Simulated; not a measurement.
# Tl5Ir3: one candidate of a structure search

Where does this trial cell of Tl5Ir3 go when cell and atoms are let free?

Computed with an electronic-structure code (DFT PBE, scalar-relativistic, plane waves, PAW, unless a step's input says otherwise).

## Step 1: The structure to begin with

It takes space group Im-3m (No. 229, cubic). The conventional cell has a = 7.335 Å, b = 7.335 Å, c = 7.335 Å, α = 90.00°, β = 90.00°, γ = 90.00°. Around Tl (site symmetry m-3m) lie 8 Tl at 3.18 Å. Tl (site symmetry -3m) is surrounded by 2 Tl at 3.18 Å and 6 Ir at 3.18 Å. Ir (site symmetry 4/mmm) has 8 Tl at 3.18 Å in its first shell of neighbours.

Structure file:

```cif
data_structure
_symmetry_space_group_name_H-M 'P 1'
_symmetry_Int_Tables_number 1
_cell_length_a 6.3519
_cell_length_b 6.3519
_cell_length_c 6.3519
_cell_angle_alpha 109.471
_cell_angle_beta 109.471
_cell_angle_gamma 109.471
_cell_volume 197.28
loop_
_atom_site_label
_atom_site_type_symbol
_atom_site_fract_x
_atom_site_fract_y
_atom_site_fract_z
_atom_site_occupancy
Tl1 Tl 0.00000 0.00000 0.00000 1
Tl2 Tl 0.00000 0.00000 0.50000 1
Tl3 Tl 0.00000 0.50000 0.00000 1
Tl4 Tl 0.50000 0.00000 0.00000 1
Tl5 Tl 0.50000 0.50000 0.50000 1
Ir1 Ir 0.00000 0.50000 0.50000 1
Ir2 Ir 0.50000 0.50000 0.00000 1
Ir3 Ir 0.50000 0.00000 0.50000 1
```

Recipe of the guess: species swapped into a database cell of Fe5Co3 (Im-3m, No. 229), with Tl on the Fe sites and Ir on the Co sites. Lengths come from tabulated atomic sizes and are only a guess.

## Step 2: A first look at the guess

input.yaml reads:

```yaml
crystal:
  lattice:
    - [-3.66725282, 3.66725282, 3.66725282]
    - [3.66725282, -3.66725282, 3.66725282]
    - [3.66725282, 3.66725282, -3.66725282]
  atoms:
    - { symbol: Tl, position: [0.0, 0.0, 0.0] }
    - { symbol: Tl, position: [0.0, 0.0, 0.5] }
    - { symbol: Tl, position: [0.0, 0.5, 0.0] }
    - { symbol: Tl, position: [0.5, 0.0, 0.0] }
    - { symbol: Tl, position: [0.5, 0.5, 0.5] }
    - { symbol: Ir, position: [0.0, 0.5, 0.5] }
    - { symbol: Ir, position: [0.5, 0.5, 0.0] }
    - { symbol: Ir, position: [0.5, 0.0, 0.5] }
basis:
  ecutwfc: 420
kpoints:
  mp_grid: { grid: [4, 4, 4] }
hamiltonian:
  xc: pbe
scf:
  occupations: { method: gaussian, width: 0.1 }
  lower_state_search: "off"
output:
  forces: true
  stress: true
  eigenvalues: true
```

Command:

```bash
$ dft run input.yaml --threads 1 --pin off --max-ram 2560MiB --backend cpu --events-out ev --progress --plain --runs-dir out
```

Standard output, cut to the lines that bear on the results:

```text
Warning: RAYON_NUM_THREADS=1 ignored (pool sized by the plan → 1); use --threads N
[...]
Pseudopotentials: kind: paw
Pseudopotential: Tl, paw, valence charge 13, recommended cutoff 420 eV (normal), Tl.paw
Pseudopotential: Ir, paw, valence charge 17, recommended cutoff 420 eV (normal), Ir.paw
Functional definition: PBE
[...]
Crystal: 8 atoms, lattice volume = 197.280 Å³
Basis set: ecut = 420 eV, 3925 PW (Γ), exchange–correlation on 90×90×90 points (8 copies of the dense FFT grid, shifted against one another)
Bands: 70, of which v1, the nominal top of the filled ones, is band 58 counted from 1 (57 counted from 0)
Symmetry: 48 space group operations
Space group: Im-3m (ITA 229), of the structure as read, at distance tolerance 5.8e-5 Å
[...]
Entropy (-TS):   -0.055905 eV (-6.988 meV/atom)
Fermi energy:    12.209767 eV
[...]
--- Forces (eV/Å), atoms counted from 1 ---
  atom   1  Tl     0.00000000     0.00000000     0.00000000
  atom   2  Tl     0.00000000     0.00000000    -0.00000000
  atom   3  Tl     0.00000000    -0.00000000     0.00000000
  atom   4  Tl     0.00000000    -0.00000000    -0.00000000
  atom   5  Tl     0.00000000    -0.00000000     0.00000000
  atom   6  Ir     0.00000000    -0.00000000     0.00000000
  atom   7  Ir     0.00000000     0.00000000     0.00000000
  atom   8  Ir     0.00000000     0.00000000    -0.00000000
[...]
--- Stress (GPa, compression-positive) ---
       -9.890367       0.000000       0.000000
        0.000000      -9.890367      -0.000000
        0.000000       0.000000      -9.890367
  P = ⅓ Tr σ = -9.8904 GPa (-98.904 kbar)
--- Band table (eV; the first three rows and the last of 8) ---
[...]
```

Run time: 2.1 s. Hardware: 1 thread of AMD EPYC 9R45 (Zen 5), shared host; peak memory 0.53 GiB.

Read-out: pressure -9.9 GPa, largest force 0.00 eV/Å, gap on this mesh none (metal). A cheap, loose relaxation comes first.

[end of part 1 of 3]
